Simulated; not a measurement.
# Sn⁺ in [Kr] 4d10 5s2 5p1: an all-electron calculation

Aim: the levels, the sizes of the orbitals and the parts of the energy of the tin ion Sn+.

The numbers are computed with a radial shooting solver on a logarithmic mesh, Libxc functionals (scalar-relativistic Kohn-Sham, PBE, spin-polarised, spherical densities, finite nucleus; open shells are filled with parallel spins first), except any that are marked as measured or tabulated.

## (1) Starting point

- element: tin (Z = 50)
- charge: +1
- electrons: 49
- configuration: [Kr] 4d10 5s2 5p1
- nuclear rms radius: 4.6519 fm

The outer shells:

Sn⁺
```
[Kr] core
4d [↑↓][↑↓][↑↓][↑↓][↑↓]
5s [↑↓]
5p [↑ ][  ][  ]
```

## (2) Self-consistent calculation

Input:

```text
Z 50
configuration [Kr] 4d10 5s2 5p1 6s0 4f0
relativity scalar-relativistic
functional pbe,pbe
spin polarised
nucleus finite rms 4.6519 fm
c 137.035999084
```

**Question.** What will this run give?

The runs gave:

```
                        quantity                   value
                    total energy     -6176.79603 hartree
exchange-correlation share of it                  2.66 %
                            −T/E                  1.0440
          highest occupied level       5p up, -10.619 eV
    most extended occupied level  5p up, <r> = 2.89 bohr
 radius at density 0.001 e/bohr³               4.21 bohr
    maxima of the radial density                       4
         ionisation energy, NIST        14.633 (exp.) eV
```

5 principal shells are occupied and 4 maxima appear in the radial density; where shells overlap, one shows as a shoulder or not at all. −T/E is 1.044: with relativity the kinetic term as defined here no longer equals −E. The top level binds by 10.619 eV, 73 % of the NIST ionisation energy of 14.633 eV; the potential of a semilocal functional falls off too fast, so its top eigenvalue is too shallow. Open shells are spherical and high-spin; term and fine-structure splittings are not resolved. Spin-orbit splitting is averaged out at the scalar-relativistic level.

**Sources of the measured values.**

From NIST: ionisation energy of Sn⁺ 14.6331 eV.

Timing: the run behind this took 0.22 s (wall time) on one thread (processor not recorded).
